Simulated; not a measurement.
# NiHg4: one candidate structure, part 2 of 2

Aim: relax NiHg4 from this start, structure listed in a database for this formula (Im-3m, No. 229), and see where it ends.

DFT PBE, scalar-relativistic, plane waves, PAW. Earlier steps stand in the parts before.

### Step 3. Full relaxation

Input file input.yaml:

```yaml
crystal:
  lattice:
    - [-3.0471209603, 3.0471209603, 3.0471209603]
    - [3.0471209603, -3.0471209603, 3.0471209603]
    - [3.0471209603, 3.0471209603, -3.0471209603]
  atoms:
    - { symbol: Ni, position: [0.0, 0.0, 0.0] }
    - { symbol: Hg, position: [0.0, 0.0, 0.5] }
    - { symbol: Hg, position: [0.5, 0.0, 0.0] }
    - { symbol: Hg, position: [0.5, 0.5, 0.5] }
    - { symbol: Hg, position: [0.0, 0.5, 0.0] }
basis:
  ecutwfc: 420
kpoints:
  mp_grid: { grid: [10, 10, 10] }
hamiltonian:
  xc: pbe
scf:
  occupations: { method: gaussian, width: 0.1 }
output:
  forces: true
  stress: true
  eigenvalues: true
relax:
  adjacent_minimum: "off"
  f_tol: 0.01
  max_steps: 80
  cell: { stress_tol: 0.05 }
```

On the command line:

```console
dft run input.yaml --threads 1 --pin off --max-ram 2560MiB --backend cpu --events-out ev --progress --plain --runs-dir out
```

Output:

```text
Warning: RAYON_NUM_THREADS=1 ignored (pool sized by the plan → 1); use --threads N
Engine: dft, x86_64-unknown-linux-gnu
Pseudopotentials: kind: paw
Pseudopotential: Ni, paw, valence charge 18, recommended cutoff 420 eV (normal), Ni.paw
Pseudopotential: Hg, paw, valence charge 20, recommended cutoff 420 eV (normal), Hg.paw
Functional definition: PBE
  parameter kappa = 0.804
  parameter beta = 0.06672455060314922
  exchange = pbe_x(kappa = kappa, mu = beta*pi^2/3)
  correlation = pbe_c(beta = beta)
Crystal: 5 atoms, lattice volume = 113.169 Å³
Basis set: ecut = 420 eV, 2171 PW (Γ), exchange–correlation on 72×72×72 points (8 copies of the dense FFT grid, shifted against one another)
Bands: 59, of which v1, the nominal top of the filled ones, is band 49 counted from 1 (48 counted from 0)
Symmetry: 48 space group operations
Space group: Im-3m (ITA 229), of the structure as read, at distance tolerance 4.8e-5 Å
k-points: 47 of 1000
Non-local potential: Ni, projectors of the file, l = 0: 3, l = 1: 2, l = 2: 3, l = 3: 1
Non-local potential: Hg, projectors of the file, l = 0: 3, l = 1: 2, l = 2: 2, l = 3: 1
PAW form: soft (Blöchl's): semilocal exchange-correlation on the pseudo side does not see the compensation charge
PAW one-centre angular grid: Ni, 590 points (default); XC on 64 Gauss nodes
PAW one-centre angular grid: Hg, 590 points (default); XC on 64 Gauss nodes
Initial density: superposition of atomic densities (neutral atoms: chi_scale 0, normalization atom), corrected by the library's trained network
Initial wavefunctions: pseudopotential atomic-orbital guess
Functional: x = pbe(κ = 0.804, μ = 0.2195149727645171), c = pbe(β = 0.06672455060314922)
SCF iter   1: F=—  HF=-61093.486444 eV  |F-HF|=—  |Δ(HF+E_count)|=         —  Δρ=1.15e-2  dr2=1.36e-1  ethr=1.77e-3  ⟨swp⟩=5.8  Hψ=9321  notcnv=0  defer=42
preconditioner: auto → Resta (q_TF=auto, 2.664 Å⁻¹)  ε∞=7.1  [insulator: Δε(μ)=0.109 eV  Ē_g=10.752 eV  σ=0.100 eV  W_gap=0.50  n_scr=42 (ndim 8)  ℏωp=26.6 eV  f_vac=0.077  D(μ)=1.12/eV (n_scr^D=0)  ε∞_Penn≈7.1]
SCF iter   2: F=—  HF=-61093.541873 eV  |F-HF|=—  |Δ(HF+E_count)|=   5.54e-2  Δρ=3.02e-2  dr2=7.46e-1  ethr=1.39e-4  ⟨swp⟩=2.0  Hψ=5588  notcnv=0  defer=187
SCF iter   3: F=—  HF=-61093.478828 eV  |F-HF|=—  |Δ(HF+E_count)|=   6.30e-2  Δρ=1.23e-3  dr2=2.07e-3  ethr=1.39e-4  ⟨swp⟩=2.0  Hψ=4419  notcnv=0  defer=187
SCF iter   4: F=—  HF=-61093.478864 eV  |F-HF|=—  |Δ(HF+E_count)|=   3.59e-5  Δρ=7.69e-4  dr2=3.98e-4  ethr=2.11e-6  ⟨swp⟩=1.5  Hψ=3505  notcnv=0  defer=63
SCF iter   5: F=—  HF=-61093.478894 eV  |F-HF|=—  |Δ(HF+E_count)|=   3.04e-5  Δρ=2.47e-4  dr2=4.97e-5  ethr=4.06e-7  ⟨swp⟩=2.0  Hψ=2837  notcnv=0  defer=63
SCF iter   6: F=—  HF=-61093.478898 eV  |F-HF|=—  |Δ(HF+E_count)|=   4.41e-6  Δρ=7.14e-5  dr2=4.68e-6  ethr=5.08e-8  ⟨swp⟩=2.0  Hψ=3478  notcnv=0  defer=63
SCF iter   7: F=—  HF=-61093.478899 eV  |F-HF|=—  |Δ(HF+E_count)|=   3.96e-7  Δρ=8.64e-6  dr2=1.63e-7  ethr=4.77e-9  ⟨swp⟩=2.0  Hψ=3690  notcnv=0  defer=63
SCF iter   8: F=-61093.478899 eV  HF=-61093.478899 eV  |F-HF|=1.35e-8  |Δ(HF+E_count)|=   1.53e-7  Δρ=7.42e-6  dr2=4.63e-8  ethr=1.02e-10  ⟨swp⟩=9.3  Hψ=11624  notcnv=0
SCF 1 converged in 8 iterations: F = -61093.478899 eV  dr2 = 4.63e-8
relax step   1: F+E_penalty+E_count = -61093.47889900 eV  Δ(F+E_penalty+E_count) = +0.000e0 eV  max|allowed force component| = 2.491e-28 eV/Å  Δτ_max = 0.0000 Å  P = +2.287 GPa  Ω = 113.169 Å³  (8 SCF iters, dr2 threshold 1.00e-7 eV, accepted)
Crystal: 5 atoms, lattice volume = 119.389 Å³
Basis set: ecut = 420 eV, 2315 PW (Γ), exchange–correlation on 72×72×72 points (8 copies of the dense FFT grid, shifted against one another)
Initial density: handed on by an earlier stage of this run
Initial wavefunctions: those handed on with the density
iter 1 solved again at ethr=3.78e-4 eV; its pass at ethr=3.10e-3 eV (dr2=3.70e-1 eV) is discarded
SCF iter   1: F=—  HF=-61093.532612 eV  |F-HF|=—  |Δ(HF+E_count)|=         —  Δρ=1.63e-2  dr2=3.70e-1  ethr=3.78e-4  ⟨swp⟩=1.5  Hψ=12130  notcnv=0
preconditioner: auto → Resta (q_TF=auto, 2.640 Å⁻¹)  ε∞=7.1  [insulator: Δε(μ)=0.127 eV  Ē_g=10.460 eV  σ=0.100 eV  W_gap=0.51  n_scr=42 (ndim 8)  ℏωp=25.9 eV  f_vac=0.092  D(μ)=0.99/eV (n_scr^D=0)  ε∞_Penn≈7.1]
SCF iter   2: F=—  HF=-61093.667153 eV  |F-HF|=—  |Δ(HF+E_count)|=   1.35e-1  Δρ=4.85e-2  dr2=1.97e0  ethr=3.78e-4  ⟨swp⟩=3.0  Hψ=5642  notcnv=0  recentre
preconditioner: auto → LDOS  [metal: Δε(μ)=0.083 eV  Ē_g=10.488 eV  σ=0.100 eV  W_gap=0.39  n_scr=42 (ndim 8)  ℏωp=25.9 eV  f_vac=0.093  D(μ)=1.75/eV (n_scr^D=12)  β→1.0]
SCF iter   3: F=—  HF=-61093.508421 eV  |F-HF|=—  |Δ(HF+E_count)|=   1.59e-1  Δρ=8.77e-3  dr2=9.57e-2  ethr=3.78e-4  ⟨swp⟩=2.7  Hψ=5022  notcnv=0  defer=185
SCF iter   4: F=—  HF=-61093.501632 eV  |F-HF|=—  |Δ(HF+E_count)|=   6.79e-3  Δρ=1.85e-3  dr2=2.98e-3  ethr=9.77e-5  ⟨swp⟩=1.3  Hψ=3127  notcnv=0  defer=185
SCF iter   5: F=—  HF=-61093.501763 eV  |F-HF|=—  |Δ(HF+E_count)|=   1.30e-4  Δρ=1.22e-3  dr2=1.34e-3  ethr=3.04e-6  ⟨swp⟩=1.1  Hψ=2702  notcnv=0  defer=181
SCF iter   6: F=—  HF=-61093.501652 eV  |F-HF|=—  |Δ(HF+E_count)|=   1.10e-4  Δρ=1.83e-4  dr2=3.96e-5  ethr=1.37e-6  ⟨swp⟩=2.0  Hψ=2775  notcnv=0  defer=181
SCF iter   7: F=—  HF=-61093.501654 eV  |F-HF|=—  |Δ(HF+E_count)|=   1.53e-6  Δρ=5.60e-5  dr2=3.28e-6  ethr=4.04e-8  ⟨swp⟩=1.4  Hψ=2607  notcnv=0  defer=181
SCF iter   8: F=-61093.501654 eV  HF=-61093.501654 eV  |F-HF|=6.31e-9  |Δ(HF+E_count)|=   1.26e-7  Δρ=2.92e-6  dr2=8.39e-9  ethr=5.10e-10  ⟨swp⟩=9.3  Hψ=12415  notcnv=0
SCF 2 converged in 8 iterations: F = -61093.501654 eV  dr2 = 8.39e-9
relax step   2: F+E_penalty+E_count = -61093.50165383 eV  Δ(F+E_penalty+E_count) = -2.275e-2 eV  max|allowed force component| = 4.859e-29 eV/Å  Δτ_max = 0.0000 Å  P = -0.823 GPa  Ω = 119.389 Å³  energy of the carried Pulay correction = -1.872e-3 eV  (8 SCF iters, dr2 threshold 5.00e-7 eV, accepted)
Crystal: 5 atoms, lattice volume = 117.678 Å³
iter 1 solved again at ethr=2.10e-5 eV; its pass at ethr=3.10e-3 eV (dr2=2.06e-2 eV) is discarded
SCF iter   1: F=—  HF=-61093.509070 eV  |F-HF|=—  |Δ(HF+E_count)|=         —  Δρ=3.94e-3  dr2=2.17e-2  ethr=2.10e-5  ⟨swp⟩=1.0  Hψ=11202  notcnv=0
preconditioner: auto → Resta (q_TF=auto, 2.646 Å⁻¹)  ε∞=7.1  [insulator: Δε(μ)=0.175 eV  Ē_g=10.517 eV  σ=0.100 eV  W_gap=0.58  n_scr=42 (ndim 8)  ℏωp=26.1 eV  f_vac=0.085  D(μ)=1.01/eV (n_scr^D=0)  ε∞_Penn≈7.1]
SCF iter   2: F=—  HF=-61093.516638 eV  |F-HF|=—  |Δ(HF+E_count)|=   7.57e-3  Δρ=1.24e-2  dr2=1.31e-1  ethr=2.10e-5  ⟨swp⟩=2.0  Hψ=4667  notcnv=0  recentre
preconditioner: auto → Kerker (q_TF=auto, 2.646 Å⁻¹)  [metal: Δε(μ)=0.112 eV  Ē_g=10.514 eV  σ=0.100 eV  W_gap=0.48  n_scr=42 (ndim 8)  ℏωp=26.1 eV  f_vac=0.085  D(μ)=0.96/eV (n_scr^D=0)]
SCF iter   3: F=—  HF=-61093.507369 eV  |F-HF|=—  |Δ(HF+E_count)|=   9.27e-3  Δρ=7.06e-4  dr2=1.64e-3  ethr=2.10e-5  ⟨swp⟩=2.0  Hψ=4898  notcnv=0  defer=8
SCF iter   4: F=—  HF=-61093.507067 eV  |F-HF|=—  |Δ(HF+E_count)|=   3.02e-4  Δρ=5.74e-4  dr2=2.42e-4  ethr=1.68e-6  ⟨swp⟩=2.1  Hψ=3767  notcnv=0  defer=8
SCF iter   5: F=—  HF=-61093.507056 eV  |F-HF|=—  |Δ(HF+E_count)|=   1.13e-5  Δρ=6.42e-5  dr2=1.33e-5  ethr=2.47e-7  ⟨swp⟩=2.0  Hψ=2840  notcnv=0  defer=8
SCF iter   6: F=—  HF=-61093.507055 eV  |F-HF|=—  |Δ(HF+E_count)|=   5.35e-7  Δρ=1.55e-4  dr2=2.58e-5  ethr=1.35e-8  ⟨swp⟩=2.1  Hψ=3663  notcnv=0  defer=8
SCF iter   7: F=-61093.507053 eV  HF=-61093.507053 eV  |F-HF|=1.71e-8  |Δ(HF+E_count)|=   1.74e-6  Δρ=9.14e-6  dr2=1.47e-7  ethr=5.10e-10  ⟨swp⟩=7.7  Hψ=13206  notcnv=0
SCF 3 converged in 7 iterations: F = -61093.507053 eV  dr2 = 1.47e-7
relax step   3: F+E_penalty+E_count = -61093.50705347 eV  Δ(F+E_penalty+E_count) = -5.400e-3 eV  max|allowed force component| = 1.059e-28 eV/Å  Δτ_max = 0.0000 Å  P = -0.081 GPa  Ω = 117.678 Å³  energy of the carried Pulay correction = -1.367e-3 eV  (7 SCF iters, dr2 threshold 5.00e-7 eV, accepted)
Crystal: 5 atoms, lattice volume = 117.494 Å³
iter 1 solved again at ethr=2.31e-7 eV; its pass at ethr=3.10e-3 eV (dr2=2.27e-4 eV) is discarded
SCF iter   1: F=—  HF=-61093.507176 eV  |F-HF|=—  |Δ(HF+E_count)|=         —  Δρ=4.36e-4  dr2=2.67e-4  ethr=2.31e-7  ⟨swp⟩=2.2  Hψ=9648  notcnv=0
preconditioner: auto → Resta (q_TF=auto, 2.647 Å⁻¹)  ε∞=7.1  [insulator: Δε(μ)=0.169 eV  Ē_g=10.531 eV  σ=0.100 eV  W_gap=0.58  n_scr=42 (ndim 8)  ℏωp=26.1 eV  f_vac=0.084  D(μ)=1.02/eV (n_scr^D=0)  ε∞_Penn≈7.1]
SCF iter   2: F=—  HF=-61093.507279 eV  |F-HF|=—  |Δ(HF+E_count)|=   1.04e-4  Δρ=1.37e-3  dr2=1.56e-3  ethr=2.31e-7  ⟨swp⟩=2.0  Hψ=4865  notcnv=0  recentre
SCF iter   3: F=—  HF=-61093.507170 eV  |F-HF|=—  |Δ(HF+E_count)|=   1.09e-4  Δρ=6.19e-5  dr2=1.35e-5  ethr=2.31e-7  ⟨swp⟩=2.0  Hψ=4277  notcnv=0
SCF iter   4: F=—  HF=-61093.507153 eV  |F-HF|=—  |Δ(HF+E_count)|=   1.69e-5  Δρ=5.79e-5  dr2=2.71e-6  ethr=1.38e-8  ⟨swp⟩=2.4  Hψ=4314  notcnv=0
SCF iter   5: F=—  HF=-61093.507153 eV  |F-HF|=—  |Δ(HF+E_count)|=   2.07e-7  Δρ=4.65e-6  dr2=2.90e-8  ethr=2.76e-9  ⟨swp⟩=2.0  Hψ=2986  notcnv=0
SCF iter   6: F=—  HF=-61093.507153 eV  |F-HF|=—  |Δ(HF+E_count)|=   2.76e-9  Δρ=8.43e-6  dr2=7.01e-8  ethr=1.69e-11  ⟨swp⟩=4.7  Hψ=10714  notcnv=0
SCF iter   7: F=-61093.507153 eV  HF=-61093.507153 eV  |F-HF|=1.09e-10  |Δ(HF+E_count)|=   3.04e-9  Δρ=5.00e-7  dr2=2.81e-10  ethr=1.69e-11  ⟨swp⟩=2.9  Hψ=8228  notcnv=0
SCF 4 converged in 7 iterations: F = -61093.507153 eV  dr2 = 2.81e-10
relax step   4: F+E_penalty+E_count = -61093.50715322 eV  Δ(F+E_penalty+E_count) = -9.975e-5 eV  max|allowed force component| = 3.639e-29 eV/Å  Δτ_max = 0.0000 Å  P = +0.004 GPa  Ω = 117.494 Å³  energy of the carried Pulay correction = -1.312e-3 eV  (7 SCF iters, dr2 threshold 1.65e-8 eV, accepted)
Initial wavefunctions: pseudopotential atomic-orbital guess (no wavefunctions were taken with the density)
iter 1 solved again at ethr=1.30e-7 eV; its pass at ethr=3.10e-3 eV (dr2=1.28e-4 eV) is discarded
SCF iter   1: F=—  HF=-61093.504186 eV  |F-HF|=—  |Δ(HF+E_count)|=         —  Δρ=4.75e-4  dr2=8.61e-6  ethr=1.30e-7  ⟨swp⟩=3.0  Hψ=17283  notcnv=0
preconditioner: auto → Resta (q_TF=auto, 2.647 Å⁻¹)  ε∞=7.1  [insulator: Δε(μ)=0.167 eV  Ē_g=10.533 eV  σ=0.100 eV  W_gap=0.58  n_scr=42 (ndim 8)  ℏωp=26.1 eV  f_vac=0.084  D(μ)=1.01/eV (n_scr^D=0)  ε∞_Penn≈7.1]
SCF iter   2: F=—  HF=-61093.507284 eV  |F-HF|=—  |Δ(HF+E_count)|=   3.10e-3  Δρ=2.42e-4  dr2=2.34e-6  ethr=8.79e-9  ⟨swp⟩=2.0  Hψ=4072  notcnv=0
SCF iter   3: F=—  HF=-61093.508227 eV  |F-HF|=—  |Δ(HF+E_count)|=   9.43e-4  Δρ=1.71e-4  dr2=2.08e-5  ethr=2.39e-9  ⟨swp⟩=2.0  Hψ=4891  notcnv=0  recentre
SCF iter   4: F=—  HF=-61093.508321 eV  |F-HF|=—  |Δ(HF+E_count)|=   9.38e-5  Δρ=2.34e-5  dr2=3.07e-7  ethr=2.39e-9  ⟨swp⟩=2.0  Hψ=4890  notcnv=0
SCF iter   5: F=—  HF=-61093.508326 eV  |F-HF|=—  |Δ(HF+E_count)|=   5.36e-6  Δρ=6.46e-6  dr2=5.66e-8  ethr=3.14e-10  ⟨swp⟩=1.2  Hψ=2793  notcnv=0
SCF iter   6: F=—  HF=-61093.508326 eV  |F-HF|=—  |Δ(HF+E_count)|=   6.15e-8  Δρ=2.25e-6  dr2=1.07e-8  ethr=5.78e-11  ⟨swp⟩=1.2  Hψ=2793  notcnv=0
SCF iter   7: F=—  HF=-61093.508326 eV  |F-HF|=—  |Δ(HF+E_count)|=   7.98e-9  Δρ=3.51e-6  dr2=1.13e-8  ethr=1.09e-11  ⟨swp⟩=2.0  Hψ=4056  notcnv=0
SCF iter   8: F=—  HF=-61093.508326 eV  |F-HF|=—  |Δ(HF+E_count)|=  3.57e-10  Δρ=1.02e-6  dr2=1.08e-9  ethr=1.09e-11  ⟨swp⟩=1.2  Hψ=2813  notcnv=0
SCF iter   9: F=—  HF=-61093.508326 eV  |F-HF|=—  |Δ(HF+E_count)|=  4.37e-11  Δρ=2.28e-7  dr2=5.85e-11  ethr=1.10e-12  ⟨swp⟩=1.1  Hψ=2781  notcnv=0
SCF iter  10: F=-61093.508326 eV  HF=-61093.508326 eV  |F-HF|=2.18e-11  |Δ(HF+E_count)|=  7.28e-12  Δρ=1.06e-8  dr2=1.61e-13  ethr=1.00e-12  ⟨swp⟩=4.0  Hψ=7804  notcnv=0
SCF 5 converged in 10 iterations: F = -61093.508326 eV  dr2 = 1.61e-13
relax step   5: F+E_penalty+E_count = -61093.50832605 eV  Δ(F+E_penalty+E_count) = -1.173e-3 eV  max|allowed force component| = 3.050e-29 eV/Å  Δτ_max = 0.0000 Å  P = -0.006 GPa  Ω = 117.494 Å³  stress off target by 5.84e-3 GPa  SCF on the basis re-selected at this cell (its energy is not comparable with the rows above)  (10 SCF iters)
basis re-selected at this cell: Δ(F+E_penalty+E_count) = -1.173e-3 eV, ΔP = -0.009 GPa vs the last step (what re-selecting the basis moved, of the pressure what is left beyond the Pulay correction that the steps carried, after the strain that the cell walked since its last selection, with what the two solves' SCF thresholds leave and, on support functions, any second-order correction that the steps lacked; it is no measure of the basis error at this ecutwfc). This SCF's stress stands 5.84e-3 GPa from its target on what of the cell is left free (relax.cell.stress_tol is 5.00e-2 GPa) and its largest allowed force component is 3.05e-29 eV/Å (relax.f_tol is 1.00e-2 eV/Å): within both
SCF converged after 10 iterations
Free energy (F): -61093.508326 eV
Harris-Foulkes:  -61093.508326 eV  (|F-HF|=2.18e-11)
Internal energy: -61093.503238 eV  (E = F + TS)
E sigma→0 (E₀):  -61093.505782 eV
Entropy (-TS):   -0.005088 eV (-1.018 meV/atom)
Fermi energy:    13.136747 eV
--- Per-component energies (eV) ---
  E_band       = -2050.974515
  E_kinetic    = 2698.978443
  E_local      = -15833.113037  (includes V_loc(G=0)·N_el)
  E_nonlocal   = 928.570461
  E_hartree    = 6807.305650
  E_xc         = -966.693421
  E_vxc        = -1158.720017  (∫ρ·V_xc dr)
  E_paw        = -41412.269522  (= ΣΔE_a)
  E_vpaw       = -2301.305817  (= ΣTr[D̂ρ^β])
  E_aug_tail   = 0.004195  (compensation charges beyond the density's cutoff)
  E_ewald      = -13316.286008
  E_smearing   = -0.005088  (= −TS)
  E_closure    = -0.000000  (closes the sum)
  Σ components = -61093.508326   (vs F -61093.508326, Δ=0.00e0)
--- Forces (eV/Å), atoms counted from 1 ---
  atom   1  Ni    -0.00000000     0.00000000    -0.00000000
  atom   2  Hg     0.00000000     0.00000000    -0.00000000
  atom   3  Hg     0.00000000     0.00000000    -0.00000000
  atom   4  Hg    -0.00000000    -0.00000000     0.00000000
  atom   5  Hg     0.00000000     0.00000000     0.00000000
  max |Σ_I F_I| component: 1.05e-28 eV/Å
--- Stress (GPa, compression-positive) ---
       -0.005843       0.000000      -0.000000
        0.000000      -0.005843       0.000000
        0.000000       0.000000      -0.005843
  P = ⅓ Tr σ = -0.0058 GPa (-0.058 kbar)
--- Band table (eV; the first three rows and the last of 47) ---
  k-point 0: bands = ["-101.6873", "-101.6857", "-101.6857", "-101.6857", "-89.5533", "-50.1594", "-50.1594", "-50.1594", "-50.1431", "-50.1431", "-50.1431", "-50.1158", "-50.1158", "-50.1158", "-50.1083", "-50.1079", "-50.1079", "-49.9491", "-49.9491", "-49.9491", "4.3299", "5.2470", "5.2470", "5.4635", "5.5397", "5.5397", "5.6172", "5.6172", "5.6172", "6.3937", "6.3937", "6.3937", "6.6518", "6.6518", "6.6518", "7.0694", "7.0694", "7.0694", "7.6360", "7.6360", "7.6360", "11.4718", "11.4718", "11.4718", "12.1316", "12.1316", "13.2875", "13.2875", "13.2875", "14.2857", "14.2857", "14.2857", "14.5638", "14.5638", "14.5638", "18.3440", "20.1591", "20.1591", "21.8181"]
  k-point 1: bands = ["-101.6873", "-101.6858", "-101.6857", "-101.6857", "-89.5533", "-50.1590", "-50.1578", "-50.1577", "-50.1427", "-50.1427", "-50.1422", "-50.1165", "-50.1163", "-50.1155", "-50.1091", "-50.1087", "-50.1081", "-49.9507", "-49.9499", "-49.9491", "4.4056", "5.2683", "5.2862", "5.5105", "5.5661", "5.5743", "5.6101", "5.6541", "5.6586", "6.3709", "6.3924", "6.4027", "6.6235", "6.6488", "6.6516", "7.0402", "7.0565", "7.0571", "7.5411", "7.5862", "7.5903", "11.2597", "11.3402", "11.4286", "12.1030", "12.1043", "12.6247", "12.8403", "13.3692", "13.8492", "14.1883", "14.6427", "14.9571", "15.3373", "15.3462", "18.5911", "20.3081", "20.4118", "21.3402"]
  k-point 2: bands = ["-101.6872", "-101.6859", "-101.6857", "-101.6857", "-89.5533", "-50.1581", "-50.1535", "-50.1531", "-50.1415", "-50.1415", "-50.1397", "-50.1186", "-50.1177", "-50.1150", "-50.1116", "-50.1112", "-50.1085", "-49.9552", "-49.9519", "-49.9491", "4.6161", "5.3282", "5.4022", "5.5876", "5.6362", "5.6433", "5.6995", "5.7617", "5.7798", "6.3040", "6.3851", "6.4215", "6.5414", "6.6481", "6.6576", "6.9563", "7.0196", "7.0215", "7.2871", "7.4447", "7.4560", "10.4892", "11.0425", "11.3125", "11.8903", "12.0515", "12.0966", "12.3093", "13.4971", "13.5691", "14.2031", "14.9513", "16.1511", "16.1997", "16.5285", "19.2892", "20.4017", "20.5568", "20.8863"]
  k-point 46: bands = ["-101.6865", "-101.6865", "-101.6865", "-101.6849", "-89.5533", "-50.1469", "-50.1457", "-50.1457", "-50.1408", "-50.1408", "-50.1408", "-50.1106", "-50.1106", "-50.1106", "-50.1102", "-50.1102", "-50.1102", "-49.9680", "-49.9680", "-49.9680", "5.4284", "5.4284", "5.4284", "5.4707", "5.4707", "5.4707", "5.7693", "5.7693", "5.7693", "6.4623", "6.4623", "6.4623", "6.5612", "6.5612", "6.5612", "7.0556", "7.1673", "7.1673", "7.6717", "7.6717", "9.4808", "9.8884", "9.8884", "9.8884", "10.8287", "10.8287", "11.4794", "11.4794", "11.4794", "12.8012", "12.8012", "16.6997", "17.8945", "17.8945", "17.8945", "21.0109", "22.5586", "22.5586", "22.5586"]
--- Relaxed structure (4 steps of the walk, 4 accepted, 1 SCFs on fresh bases) ---
  F+E_penalty+E_count = -61093.50832605 eV   max|allowed force component| = 3.050e-29 eV/Å   (the final SCF, on the basis selected at the relaxed cell)
  cell:  # Å, volume = 117.4936 Å³
    - [-3.085446898715955, 3.085446898715956, 3.085446898715956]
    - [3.085446898715955, -3.085446898715956, 3.085446898715956]
    - [3.085446898715955, 3.085446898715956, -3.085446898715956]
  atoms:
    - { symbol: Ni, position: [1.559054352633084e-34, -6.194080806405912e-34, -2.4439230392610903e-34] }
    - { symbol: Hg, position: [0.0, 0.0, 0.5] }
    - { symbol: Hg, position: [0.5, 0.0, 0.0] }
    - { symbol: Hg, position: [0.5, 0.5, 0.5] }
    - { symbol: Hg, position: [0.0, 0.5, 0.0] }
```

Wall time 42 s (1 thread of Intel Xeon 6975P-C (Granite Rapids), shared host); peak memory 0.59 GiB.

Relaxation path:

| step | E - E(step 1) (eV/cell) | largest force component (eV/Å) | pressure (GPa) | volume (Å³) |
| --- | --- | --- | --- | --- |
| 1 | 0.0000 | 0.0000 | 2.29 | 113.17 |
| 2 | -0.0228 | 0.0000 | -0.82 | 119.39 |
| 3 | -0.0282 | 0.0000 | -0.08 | 117.68 |
| 4 | -0.0283 | 0.0000 | 0.00 | 117.49 |
| 5 | -0.0294 | 0.0000 | -0.01 | 117.49 |

Step 1 is the start. Step 5 repeats the geometry before it on a plane-wave basis chosen anew for that cell, so its energy need not be comparable with the rows above.

Lengths and angles in the start's conventional setting:

|  | before | after | change |
| --- | --- | --- | --- |
| a (Å) | 6.094 | 6.171 | +1.3 % |
| b (Å) | 6.094 | 6.171 | +1.3 % |
| c (Å) | 6.094 | 6.171 | +1.3 % |
| volume (Å³/atom) | 22.63 | 23.50 | +3.8 % |
| shortest distance (Å) | 2.639 | 2.672 | +1.3 % |
| space group (0.01 Å) | Im-3m | Im-3m | same |

Forces and stress were held to the start's 48 operations: a distortion of lower symmetry was not tested.

### Step 4. Results

The summary covers parts 1 to 2. Changes of volume or cell count from the first structure of part 1.

Formation energies count from the elements, computed with the same settings in runs not shown here.

| quantity | value |
| --- | --- |
| cell (conventional) | a = 6.171 Å, b = 6.171 Å, c = 6.171 Å, α = 90.00°, β = 90.00°, γ = 90.00° |
| space group | Im-3m (No. 229) |
| volume | 23.50 Å³/atom |
| gap on the mesh | none (metal) |
| formation energy from the elements | -0.003 eV/atom |

**Reading.** The space group stayed Im-3m, and from the first guess the volume went from 22.63 to 23.50 Å³/atom. Its formation energy is near zero. Spin-orbit coupling is left out for Hg. A spin-polarised run here lost its starting moments, which speaks against magnetism, though one start doesn't rule it out.
